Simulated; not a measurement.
# Sc3SiF: a trial structure relaxed, part 3 of 4

The task: take a trial cell of Sc3SiF to zero force and stress, then test the end with a random kick.

DFT PBE, scalar-relativistic, plane waves, PAW. The steps go on from the part before.

## 7. The kicked end on a coarse mesh

The end of the kicked run is made exact in the group found at a tolerance of 0.05 Å and reduced to its primitive cell.

input.yaml

```yaml
crystal:
  lattice:
    - [4.385450332, 0.0, 0.0]
    - [0.0, 4.385450332, 0.0]
    - [0.0, 0.0, 4.4200230438]
  atoms:
    - { symbol: Sc, position: [0.0, 0.5, 0.4753758849] }
    - { symbol: Sc, position: [0.5, 0.5, 0.00942023] }
    - { symbol: Sc, position: [0.5, 0.0, 0.4753758849] }
    - { symbol: Si, position: [0.0, 0.0, 0.0186906434] }
    - { symbol: F, position: [0.5, 0.5, 0.5210355941] }
basis:
  ecutwfc: 420
kpoints:
  mp_grid: { grid: [4, 4, 4] }
hamiltonian:
  xc: pbe
scf:
  occupations: { method: gaussian, width: 0.1 }
  lower_state_search: "off"
output:
  forces: true
  stress: true
  eigenvalues: true
```

On the command line:

```bash
> dft run input.yaml --threads 1 --pin off --max-ram 2560MiB --backend cpu --events-out ev --progress --plain --runs-dir out
```

The log of the run (excerpt; [...] marks lines left out):

```text
[...]
SCF converged after 7 iterations
Free energy (F): -7853.819330 eV
[...]
E sigma→0 (E₀):  -7853.802860 eV
Entropy (-TS):   -0.032941 eV (-6.588 meV/atom)
Fermi energy:    11.566533 eV
[...]
--- Forces (eV/Å), atoms counted from 1 ---
  atom   1  Sc    -0.00000000     0.00000000    -0.00786550
  atom   2  Sc    -0.00000000     0.00000000    -0.07973346
  atom   3  Sc     0.00000000     0.00000000    -0.00786550
  atom   4  Si    -0.00000000     0.00000000     0.05152978
  atom   5  F      0.00000000     0.00000000     0.04428950
[...]
--- Stress (GPa, compression-positive) ---
        0.014573       0.000000      -0.000000
        0.000000       0.014573       0.000000
       -0.000000       0.000000       0.187141
  P = ⅓ Tr σ = 0.0721 GPa (0.721 kbar)
--- Band table (eV; the first three rows and the last of 18) ---
[... band rows left out ...]
[...]
```

Run time: 5.3 s. Hardware: 1 thread of Intel Xeon at 2.70GHz, shared host; peak memory 0.34 GiB.

From the probe: pressure 0.1 GPa, largest force 0.08 eV/Å, gap on this mesh none (metal). The relaxation goes to the converged mesh at once.

## 8. Spin check on a coarse mesh (after the kick)

Changes to input.yaml since step 7:

```diff
@@ -10,3 +10,3 @@
     - { symbol: Si, position: [0.0, 0.0, 0.0186906434] }
-    - { symbol: F, position: [0.5, 0.5, 0.5210355941] }
+    - { symbol: F, position: [0.5, 0.5, 0.5210355941], spin: 1.0 }
 basis:
@@ -24 +24,4 @@
   eigenvalues: true
+  populations: true
+magnetization:
+  spin_polarized: true
```

On the command line:

```bash
> dft run input.yaml --threads 1 --pin off --max-ram 2560MiB --backend cpu --events-out ev --progress --plain --runs-dir out
```

The log of the run (excerpt; [...] marks lines left out):

```text
[...]
SCF converged after 18 iterations
Magnetization: 0.0000 μB (22.0000 up, 22.0000 down)
Absolute magnetization: 0.0000 μB (∫|ρ↑−ρ↓|, with the PAW one-centre terms)
Spin contamination: 0.0000 ħ² per cell (⟨S²⟩ above its minimum at these occupations)
[...]
        0.000000       0.014539       0.000000
       -0.000000       0.000000       0.187122
  P = ⅓ Tr σ = 0.0721 GPa (0.721 kbar)
--- Band table (eV; the first three rows and the last of 36) ---
[...]
--- Löwdin populations: 5 sites ---
  site symbol       q [e]    m [muB]
     0     Sc     10.5420     0.0000
     1     Sc     10.5410    -0.0000
     2     Sc     10.5420     0.0000
     3     Si      4.7699    -0.0000
     4      F      7.3468     0.0000
  spilling = 0.005874 (of n_electrons = 44.000000)
```

Run time: 17 s. Hardware: 1 thread of Intel Xeon at 2.70GHz, shared host; peak memory 0.38 GiB.

By site:

```tsv
atom	Löwdin electrons
Sc1	10.54
Sc2	10.54
Sc3	10.54
Si4	4.77
F5	7.35
```

The Löwdin counts miss 0.26 of the 44 electrons, which the atomic orbitals do not span, so they are no charges.

The same cell is solved with trial moments on F. The largest site moment that stays is 0.00 μB and the cell's total 0.00 μB. The workflow keeps spin only above 0.25 μB on a site, so the next run goes without spin.

## 9. Full relaxation (after the kick)

input.yaml

```yaml
crystal:
  lattice:
    - [4.385450332, 0.0, 0.0]
    - [0.0, 4.385450332, 0.0]
    - [0.0, 0.0, 4.4200230438]
  atoms:
    - { symbol: Sc, position: [0.0, 0.5, 0.4753758849] }
    - { symbol: Sc, position: [0.5, 0.5, 0.00942023] }
    - { symbol: Sc, position: [0.5, 0.0, 0.4753758849] }
    - { symbol: Si, position: [0.0, 0.0, 0.0186906434] }
    - { symbol: F, position: [0.5, 0.5, 0.5210355941] }
basis:
  ecutwfc: 420
kpoints:
  mp_grid: { grid: [8, 8, 8] }
hamiltonian:
  xc: pbe
scf:
  occupations: { method: gaussian, width: 0.1 }
output:
  forces: true
  stress: true
  eigenvalues: true
relax:
  adjacent_minimum: "off"
  f_tol: 0.01
  max_steps: 80
  cell: { stress_tol: 0.05 }
```

On the command line:

```bash
> dft run input.yaml --threads 1 --pin off --max-ram 2560MiB --backend cpu --events-out ev --progress --plain --runs-dir out
```

The log of the run:

```text
Warning: RAYON_NUM_THREADS=1 ignored (pool sized by the plan → 1); use --threads N
[... 10 set-up lines as earlier in the session ...]
Crystal: 5 atoms, lattice volume = 85.007 Å³
Basis set: ecut = 420 eV, 1687 PW (Γ), exchange–correlation on 60×60×60 points (8 copies of the dense FFT grid, shifted against one another)
Bands: 27, of which v1, the nominal top of the filled ones, is band 22 counted from 1 (21 counted from 0)
Symmetry: 8 space group operations
Space group: P4mm (ITA 99), of the structure as read, at distance tolerance 4.4e-5 Å
k-points: 75 of 512 (time reversal used)
[... 10 set-up lines as earlier in the session ...]
SCF iter   1: F=—  HF=-7853.855831 eV  |F-HF|=—  |Δ(HF+E_count)|=         —  Δρ=3.30e-3  dr2=6.87e-3  ethr=1.77e-3  ⟨swp⟩=5.1  Hψ=8876  notcnv=0
preconditioner: auto → Kerker (q_TF=auto, 2.445 Å⁻¹)  [metal: Δε(μ)=0.010 eV  Ē_g=6.375 eV  σ=0.100 eV  W_gap=0.06  n_scr=18 (ndim 8)  ℏωp=17.1 eV  f_vac=0.000  D(μ)=3.62/eV (n_scr^D=26)]
SCF iter   2: F=—  HF=-7853.856049 eV  |F-HF|=—  |Δ(HF+E_count)|=   2.19e-4  Δρ=2.02e-3  dr2=2.85e-3  ethr=1.56e-5  ⟨swp⟩=1.2  Hψ=2647  notcnv=0
SCF iter   3: F=—  HF=-7853.856621 eV  |F-HF|=—  |Δ(HF+E_count)|=   5.71e-4  Δρ=4.00e-4  dr2=1.11e-4  ethr=6.48e-6  ⟨swp⟩=2.0  Hψ=2494  notcnv=0
SCF iter   4: F=—  HF=-7853.856624 eV  |F-HF|=—  |Δ(HF+E_count)|=   3.54e-6  Δρ=1.27e-4  dr2=1.41e-5  ethr=2.51e-7  ⟨swp⟩=2.0  Hψ=3353  notcnv=0
SCF iter   5: F=—  HF=-7853.856966 eV  |F-HF|=—  |Δ(HF+E_count)|=   3.42e-4  Δρ=5.10e-5  dr2=1.47e-6  ethr=3.21e-8  ⟨swp⟩=2.0  Hψ=3674  notcnv=0
SCF iter   6: F=—  HF=-7853.856967 eV  |F-HF|=—  |Δ(HF+E_count)|=   2.77e-7  Δρ=1.29e-5  dr2=1.73e-7  ethr=3.35e-9  ⟨swp⟩=2.1  Hψ=2838  notcnv=0
SCF iter   7: F=-7853.856967 eV  HF=-7853.856967 eV  |F-HF|=3.17e-9  |Δ(HF+E_count)|=   1.04e-8  Δρ=3.34e-6  dr2=1.00e-8  ethr=2.27e-10  ⟨swp⟩=6.4  Hψ=7345  notcnv=0
SCF 1 converged in 7 iterations: F = -7853.856967 eV  dr2 = 1.00e-8
relax step   1: F+E_penalty+E_count = -7853.85696652 eV  Δ(F+E_penalty+E_count) = +0.000e0 eV  max|allowed force component| = 4.343e-2 eV/Å  Δτ_max = 0.0000 Å  P = -0.057 GPa  Ω = 85.007 Å³  (7 SCF iters, dr2 threshold 1.00e-7 eV, accepted)
Crystal: 5 atoms, lattice volume = 84.946 Å³
[... 2 set-up lines as earlier in the session ...]
iter 1 solved again at ethr=1.11e-5 eV; its pass at ethr=3.10e-3 eV (dr2=4.87e-3 eV) is discarded
SCF iter   1: F=—  HF=-7853.859028 eV  |F-HF|=—  |Δ(HF+E_count)|=         —  Δρ=1.35e-3  dr2=4.86e-3  ethr=1.11e-5  ⟨swp⟩=1.0  Hψ=9267  notcnv=0
preconditioner: auto → Kerker (q_TF=auto, 2.445 Å⁻¹)  [metal: Δε(μ)=0.021 eV  Ē_g=6.371 eV  σ=0.100 eV  W_gap=0.12  n_scr=18 (ndim 8)  ℏωp=17.1 eV  f_vac=0.000  D(μ)=3.52/eV (n_scr^D=26)]
SCF iter   2: F=—  HF=-7853.858189 eV  |F-HF|=—  |Δ(HF+E_count)|=   8.39e-4  Δρ=8.26e-4  dr2=2.05e-3  ethr=1.10e-5  ⟨swp⟩=1.0  Hψ=2028  notcnv=0
SCF iter   3: F=—  HF=-7853.857602 eV  |F-HF|=—  |Δ(HF+E_count)|=   5.87e-4  Δρ=1.42e-4  dr2=1.24e-5  ethr=4.65e-6  ⟨swp⟩=2.0  Hψ=2713  notcnv=0
SCF iter   4: F=—  HF=-7853.857854 eV  |F-HF|=—  |Δ(HF+E_count)|=   2.52e-4  Δρ=6.22e-5  dr2=2.12e-6  ethr=2.83e-8  ⟨swp⟩=2.0  Hψ=3717  notcnv=0
SCF iter   5: F=—  HF=-7853.857854 eV  |F-HF|=—  |Δ(HF+E_count)|=   2.66e-7  Δρ=1.80e-5  dr2=2.45e-7  ethr=4.82e-9  ⟨swp⟩=2.0  Hψ=3202  notcnv=0
SCF iter   6: F=-7853.857854 eV  HF=-7853.857854 eV  |F-HF|=5.46e-9  |Δ(HF+E_count)|=   4.12e-9  Δρ=4.22e-6  dr2=1.57e-8  ethr=2.68e-10  ⟨swp⟩=5.4  Hψ=7924  notcnv=0
SCF 2 converged in 6 iterations: F = -7853.857854 eV  dr2 = 1.57e-8
relax step   2: F+E_penalty+E_count = -7853.85785393 eV  Δ(F+E_penalty+E_count) = -8.874e-4 eV  max|allowed force component| = 5.375e-2 eV/Å  Δτ_max = 0.0070 Å  P = +0.067 GPa  Ω = 84.946 Å³  energy of the carried Pulay correction = +6.235e-5 eV  (6 SCF iters, dr2 threshold 1.18e-7 eV, accepted)
Crystal: 5 atoms, lattice volume = 85.090 Å³
iter 1 solved again at ethr=2.33e-5 eV; its pass at ethr=3.10e-3 eV (dr2=1.03e-2 eV) is discarded
SCF iter   1: F=—  HF=-7853.861111 eV  |F-HF|=—  |Δ(HF+E_count)|=         —  Δρ=1.90e-3  dr2=1.01e-2  ethr=2.33e-5  ⟨swp⟩=1.2  Hψ=9347  notcnv=0
preconditioner: auto → Kerker (q_TF=auto, 2.444 Å⁻¹)  [metal: Δε(μ)=0.004 eV  Ē_g=6.375 eV  σ=0.100 eV  W_gap=0.02  n_scr=18 (ndim 8)  ℏωp=17.1 eV  f_vac=0.000  D(μ)=3.48/eV (n_scr^D=26)]
SCF iter   2: F=—  HF=-7853.859419 eV  |F-HF|=—  |Δ(HF+E_count)|=   1.69e-3  Δρ=1.19e-3  dr2=4.35e-3  ethr=2.30e-5  ⟨swp⟩=1.0  Hψ=2026  notcnv=0
SCF iter   3: F=—  HF=-7853.858195 eV  |F-HF|=—  |Δ(HF+E_count)|=   1.22e-3  Δρ=1.69e-4  dr2=1.53e-5  ethr=9.90e-6  ⟨swp⟩=2.0  Hψ=2713  notcnv=0
SCF iter   4: F=—  HF=-7853.858376 eV  |F-HF|=—  |Δ(HF+E_count)|=   1.81e-4  Δρ=5.07e-5  dr2=2.12e-6  ethr=3.49e-8  ⟨swp⟩=2.0  Hψ=3716  notcnv=0
iter 5 did not close the SCF: its close was put off for the readings that it lacked (scf_convergence_deferred on its scf_iter line)
SCF iter   5: F=-7853.858376 eV  HF=-7853.858376 eV  |F-HF|=5.92e-9  |Δ(HF+E_count)|=   3.52e-7  Δρ=9.26e-6  dr2=7.33e-8  ethr=4.82e-9  ⟨swp⟩=2.5  Hψ=2920  notcnv=0
SCF iter   6: F=-7853.858376 eV  HF=-7853.858376 eV  |F-HF|=1.80e-9  |Δ(HF+E_count)|=   7.81e-9  Δρ=2.76e-6  dr2=4.60e-9  ethr=1.66e-10  ⟨swp⟩=2.9  Hψ=7286  notcnv=0
SCF 3 converged in 6 iterations: F = -7853.858376 eV  dr2 = 4.60e-9
relax step   3: F+E_penalty+E_count = -7853.85837618 eV  Δ(F+E_penalty+E_count) = -5.223e-4 eV  max|allowed force component| = 4.281e-2 eV/Å  Δτ_max = 0.0179 Å  P = +0.070 GPa  Ω = 85.090 Å³  energy of the carried Pulay correction = -8.489e-5 eV  (6 SCF iters, dr2 threshold 1.81e-7 eV, accepted)
Crystal: 5 atoms, lattice volume = 85.190 Å³
iter 1 solved again at ethr=6.57e-6 eV; its pass at ethr=3.10e-3 eV (dr2=2.89e-3 eV) is discarded
SCF iter   1: F=—  HF=-7853.859279 eV  |F-HF|=—  |Δ(HF+E_count)|=         —  Δρ=1.57e-3  dr2=2.94e-3  ethr=6.57e-6  ⟨swp⟩=1.1  Hψ=9256  notcnv=0
preconditioner: auto → Kerker (q_TF=auto, 2.444 Å⁻¹)  [metal: Δε(μ)=0.008 eV  Ē_g=6.369 eV  σ=0.100 eV  W_gap=0.05  n_scr=18 (ndim 8)  ℏωp=17.1 eV  f_vac=0.000  D(μ)=3.50/eV (n_scr^D=26)]
SCF iter   2: F=—  HF=-7853.858612 eV  |F-HF|=—  |Δ(HF+E_count)|=   6.66e-4  Δρ=8.63e-4  dr2=1.13e-3  ethr=6.57e-6  ⟨swp⟩=1.1  Hψ=2035  notcnv=0
SCF iter   3: F=—  HF=-7853.858235 eV  |F-HF|=—  |Δ(HF+E_count)|=   3.78e-4  Δρ=1.48e-4  dr2=1.60e-5  ethr=2.58e-6  ⟨swp⟩=2.0  Hψ=2926  notcnv=0
SCF iter   4: F=—  HF=-7853.858372 eV  |F-HF|=—  |Δ(HF+E_count)|=   1.37e-4  Δρ=3.91e-5  dr2=1.22e-6  ethr=3.64e-8  ⟨swp⟩=2.1  Hψ=3704  notcnv=0
iter 5 did not close the SCF: its close was put off for the readings that it lacked (scf_convergence_deferred on its scf_iter line)
SCF iter   5: F=-7853.858372 eV  HF=-7853.858372 eV  |F-HF|=1.10e-8  |Δ(HF+E_count)|=   1.71e-7  Δρ=1.06e-5  dr2=6.57e-8  ethr=2.77e-9  ⟨swp⟩=2.1  Hψ=2870  notcnv=0
SCF iter   6: F=-7853.858372 eV  HF=-7853.858372 eV  |F-HF|=3.20e-9  |Δ(HF+E_count)|=   2.31e-8  Δρ=2.77e-6  dr2=4.93e-9  ethr=1.49e-10  ⟨swp⟩=2.6  Hψ=7843  notcnv=0
SCF 4 converged in 6 iterations: F = -7853.858372 eV  dr2 = 4.93e-9
relax step   4: F+E_penalty+E_count = -7853.85837214 eV  Δ(F+E_penalty+E_count) = +4.045e-6 eV  max|allowed force component| = 1.579e-2 eV/Å  Δτ_max = 0.0091 Å  P = -0.021 GPa  Ω = 85.190 Å³  energy of the carried Pulay correction = -1.874e-4 eV  (6 SCF iters, dr2 threshold 1.15e-7 eV, accepted)
Crystal: 5 atoms, lattice volume = 85.147 Å³
iter 1 solved again at ethr=1.94e-6 eV; its pass at ethr=3.10e-3 eV (dr2=8.55e-4 eV) is discarded
SCF iter   1: F=—  HF=-7853.858614 eV  |F-HF|=—  |Δ(HF+E_count)|=         —  Δρ=7.37e-4  dr2=8.68e-4  ethr=1.94e-6  ⟨swp⟩=1.0  Hψ=9261  notcnv=0
preconditioner: auto → Kerker (q_TF=auto, 2.444 Å⁻¹)  [metal: Δε(μ)=0.009 eV  Ē_g=6.367 eV  σ=0.100 eV  W_gap=0.05  n_scr=18 (ndim 8)  ℏωp=17.1 eV  f_vac=0.000  D(μ)=3.51/eV (n_scr^D=26)]
SCF iter   2: F=—  HF=-7853.858437 eV  |F-HF|=—  |Δ(HF+E_count)|=   1.77e-4  Δρ=4.19e-4  dr2=3.46e-4  ethr=1.94e-6  ⟨swp⟩=1.0  Hψ=2028  notcnv=0
SCF iter   3: F=—  HF=-7853.858328 eV  |F-HF|=—  |Δ(HF+E_count)|=   1.09e-4  Δρ=7.22e-5  dr2=3.57e-6  ethr=7.87e-7  ⟨swp⟩=2.0  Hψ=2922  notcnv=0
SCF iter   4: F=—  HF=-7853.858483 eV  |F-HF|=—  |Δ(HF+E_count)|=   1.56e-4  Δρ=2.81e-5  dr2=3.47e-7  ethr=8.11e-9  ⟨swp⟩=2.0  Hψ=3718  notcnv=0
SCF iter   5: F=—  HF=-7853.858484 eV  |F-HF|=—  |Δ(HF+E_count)|=   2.68e-7  Δρ=7.63e-6  dr2=3.15e-8  ethr=7.88e-10  ⟨swp⟩=2.0  Hψ=3379  notcnv=0
SCF iter   6: F=-7853.858484 eV  HF=-7853.858484 eV  |F-HF|=2.50e-9  |Δ(HF+E_count)|=   1.80e-8  Δρ=2.80e-6  dr2=3.50e-9  ethr=3.54e-11  ⟨swp⟩=4.5  Hψ=6832  notcnv=0
SCF 5 converged in 6 iterations: F = -7853.858484 eV  dr2 = 3.50e-9
relax step   5: F+E_penalty+E_count = -7853.85848373 eV  Δ(F+E_penalty+E_count) = -1.116e-4 eV  max|allowed force component| = 8.242e-3 eV/Å  Δτ_max = 0.0036 Å  P = +0.014 GPa  Ω = 85.147 Å³  energy of the carried Pulay correction = -1.432e-4 eV  (6 SCF iters, dr2 threshold 1.56e-8 eV, accepted)
[... 1 set-up line as earlier in the session ...]
iter 1 solved again at ethr=2.96e-8 eV; its pass at ethr=3.10e-3 eV (dr2=1.30e-5 eV) is discarded
SCF iter   1: F=—  HF=-7853.858468 eV  |F-HF|=—  |Δ(HF+E_count)|=         —  Δρ=2.69e-5  dr2=1.35e-7  ethr=2.96e-8  ⟨swp⟩=3.7  Hψ=13920  notcnv=0
preconditioner: auto → Kerker (q_TF=auto, 2.444 Å⁻¹)  [metal: Δε(μ)=0.008 eV  Ē_g=6.368 eV  σ=0.100 eV  W_gap=0.05  n_scr=18 (ndim 8)  ℏωp=17.1 eV  f_vac=0.000  D(μ)=3.51/eV (n_scr^D=26)]
SCF iter   2: F=—  HF=-7853.858627 eV  |F-HF|=—  |Δ(HF+E_count)|=   1.59e-4  Δρ=1.15e-5  dr2=2.66e-8  ethr=3.06e-10  ⟨swp⟩=3.0  Hψ=4693  notcnv=0
SCF iter   3: F=—  HF=-7853.858627 eV  |F-HF|=—  |Δ(HF+E_count)|=   2.70e-8  Δρ=7.78e-6  dr2=1.26e-8  ethr=6.03e-11  ⟨swp⟩=1.0  Hψ=2025  notcnv=0
SCF iter   4: F=—  HF=-7853.858627 eV  |F-HF|=—  |Δ(HF+E_count)|=   2.31e-8  Δρ=4.75e-7  dr2=1.29e-10  ethr=2.86e-11  ⟨swp⟩=2.0  Hψ=3315  notcnv=0
iter 5 did not close the SCF: its close was put off for the readings that it lacked (scf_convergence_deferred on its scf_iter line)
SCF iter   5: F=-7853.858627 eV  HF=-7853.858627 eV  |F-HF|=1.36e-11  |Δ(HF+E_count)|=  2.55e-11  Δρ=2.33e-7  dr2=2.88e-11  ethr=1.00e-12  ⟨swp⟩=1.0  Hψ=2025  notcnv=0
SCF iter   6: F=-7853.858627 eV  HF=-7853.858627 eV  |F-HF|=9.09e-12  |Δ(HF+E_count)|=  1.09e-11  Δρ=1.49e-7  dr2=6.43e-12  ethr=1.00e-12  ⟨swp⟩=3.2  Hψ=6395  notcnv=0
SCF 6 converged in 6 iterations: F = -7853.858627 eV  dr2 = 6.43e-12
relax step   6: F+E_penalty+E_count = -7853.85862674 eV  Δ(F+E_penalty+E_count) = -1.430e-4 eV  max|allowed force component| = 8.221e-3 eV/Å  Δτ_max = 0.0000 Å  P = +0.018 GPa  Ω = 85.147 Å³  stress off target by 2.55e-2 GPa  SCF on the basis re-selected at this cell (its energy is not comparable with the rows above)  (6 SCF iters)
basis re-selected at this cell: Δ(F+E_penalty+E_count) = -1.430e-4 eV, ΔP = +0.003 GPa vs the last step (what re-selecting the basis moved, of the pressure what is left beyond the Pulay correction that the steps carried, after the strain that the cell walked since its last selection, with what the two solves' SCF thresholds leave and, on support functions, any second-order correction that the steps lacked; it is no measure of the basis error at this ecutwfc). This SCF's stress stands 2.55e-2 GPa from its target on what of the cell is left free (relax.cell.stress_tol is 5.00e-2 GPa) and its largest allowed force component is 8.22e-3 eV/Å (relax.f_tol is 1.00e-2 eV/Å): within both
SCF converged after 6 iterations
Free energy (F): -7853.858627 eV
Harris-Foulkes:  -7853.858627 eV  (|F-HF|=9.09e-12)
Internal energy: -7853.841086 eV  (E = F + TS)
E sigma→0 (E₀):  -7853.849857 eV
Entropy (-TS):   -0.017540 eV (-3.508 meV/atom)
Fermi energy:    11.455827 eV
--- Per-component energies (eV) ---
  E_band       = -456.703588
  E_kinetic    = 1040.079074
  E_local      = -3387.839738  (includes V_loc(G=0)·N_el)
  E_nonlocal   = 352.573011
  E_hartree    = 1250.105523
  E_xc         = -450.577982
  E_vxc        = -540.265259  (∫ρ·V_xc dr)
  E_paw        = -3582.688530  (= ΣΔE_a)
  E_vpaw       = -421.463832  (= ΣTr[D̂ρ^β])
  E_aug_tail   = 0.002109  (compensation charges beyond the density's cutoff)
  E_ewald      = -3075.494554
  E_smearing   = -0.017540  (= −TS)
  E_closure    = 0.000000  (closes the sum)
  Σ components = -7853.858627   (vs F -7853.858627, Δ=0.00e0)
--- Forces (eV/Å), atoms counted from 1 ---
  atom   1  Sc    -0.00000000     0.00000000    -0.00143125
  atom   2  Sc     0.00000000     0.00000000     0.00824116
  atom   3  Sc     0.00000000     0.00000000    -0.00143125
  atom   4  Si    -0.00000000     0.00000000    -0.00041775
  atom   5  F     -0.00000000     0.00000000    -0.00486087
  max |Σ_I F_I| component: 1.00e-4 eV/Å
--- Stress (GPa, compression-positive) ---
        0.013788       0.000000       0.000000
        0.000000       0.013788       0.000000
        0.000000       0.000000       0.025512
  P = ⅓ Tr σ = 0.0177 GPa (0.177 kbar)
--- Band table (eV; the first three rows and the last of 75) ---
  k-point 0: bands = ["-38.2730", "-38.1445", "-38.1370", "-17.4828", "-17.2424", "-17.2424", "-17.0100", "-16.7864", "-16.7713", "-16.7713", "-16.7149", "-16.7011", "-16.7011", "1.5787", "1.6066", "1.6066", "2.8307", "9.7816", "10.0764", "10.1482", "10.1482", "10.2546", "10.9971", "11.0001", "11.0001", "12.4114", "13.4384"]
  k-point 1: bands = ["-38.2692", "-38.1445", "-38.1405", "-17.6763", "-17.2347", "-17.2347", "-16.9368", "-16.7875", "-16.7735", "-16.7735", "-16.7068", "-16.7068", "-16.5706", "1.4487", "1.5963", "1.5963", "2.9406", "9.2218", "9.9920", "9.9920", "10.2020", "10.3047", "11.1559", "11.2174", "11.2174", "12.7387", "13.3416"]
  k-point 2: bands = ["-38.2591", "-38.1501", "-38.1444", "-17.9526", "-17.2151", "-17.2151", "-16.9091", "-16.7905", "-16.7815", "-16.7815", "-16.7192", "-16.7192", "-16.2634", "1.1569", "1.5721", "1.5721", "3.2199", "8.2369", "9.7377", "9.7377", "10.4383", "10.5500", "11.5347", "11.6740", "11.6740", "13.0981", "13.1216"]
  k-point 74: bands = ["-38.1855", "-38.1855", "-38.1760", "-19.1040", "-17.0260", "-17.0240", "-17.0240", "-16.8253", "-16.8227", "-16.6282", "-16.6274", "-16.6274", "-15.2008", "0.6872", "0.6872", "0.7008", "4.1004", "9.0130", "9.0130", "9.0836", "10.6339", "10.6968", "10.6968", "12.4247", "12.4247", "12.4451", "13.8129"]
--- Relaxed structure (5 steps of the walk, 5 accepted, 1 SCFs on fresh bases) ---
  F+E_penalty+E_count = -7853.85862674 eV   max|allowed force component| = 8.221e-3 eV/Å   (the final SCF, on the basis selected at the relaxed cell)
  cell:  # Å, volume = 85.1467 Å³
    - [4.382320720055798, 0.0, 1.996530611117059e-32]
    - [0.0, 4.382320720055798, 0.0]
    - [2.0122702666124958e-32, 0.0, 4.433629485241463]
  atoms:
    - { symbol: Sc, position: [-1.436064814642224e-33, 0.49999999999999994, 0.4709359236008529] }
    - { symbol: Sc, position: [0.49999999999999994, 0.49999999999999994, 0.010308248095846467] }
    - { symbol: Sc, position: [0.49999999999999994, 0.0, 0.4709359236008529] }
    - { symbol: Si, position: [1.0342301646735287e-33, 0.0, 0.02333640774136818] }
    - { symbol: F, position: [0.49999999999999994, 0.49999999999999994, 0.5243817342610791] }
```

It took 85 s on 1 thread of Intel Xeon at 2.70GHz, shared host; peak memory 0.46 GiB.

Step by step:

| step | E - E(step 1) (eV/cell) | largest force component (eV/Å) | pressure (GPa) | volume (Å³) |
| --- | --- | --- | --- | --- |
| 1 | 0.0000 | 0.0434 | -0.06 | 85.01 |
| 2 | -0.0009 | 0.0538 | 0.07 | 84.95 |
| 3 | -0.0014 | 0.0428 | 0.07 | 85.09 |
| 4 | -0.0014 | 0.0158 | -0.02 | 85.19 |
| 5 | -0.0015 | 0.0082 | 0.01 | 85.15 |
| 6 | -0.0017 | 0.0082 | 0.02 | 85.15 |

Step 1 is the start. Step 6 repeats the geometry before it on a plane-wave basis chosen anew for that cell, so its energy need not be comparable with the rows above.

|  | before | after | change |
| --- | --- | --- | --- |
| a (Å) | 4.385 | 4.382 | -0.1 % |
| b (Å) | 4.385 | 4.382 | -0.1 % |
| c (Å) | 4.420 | 4.434 | +0.3 % |
| volume (Å³/atom) | 17.00 | 17.03 | +0.2 % |
| shortest distance (Å) | 2.159 | 2.154 | -0.2 % |
| space group (0.01 Å) | P4mm | P4mm | same |

The run keeps the 8 symmetry operations of the start, so it could not have lowered the symmetry.

(Continued in part 4 of 4.)
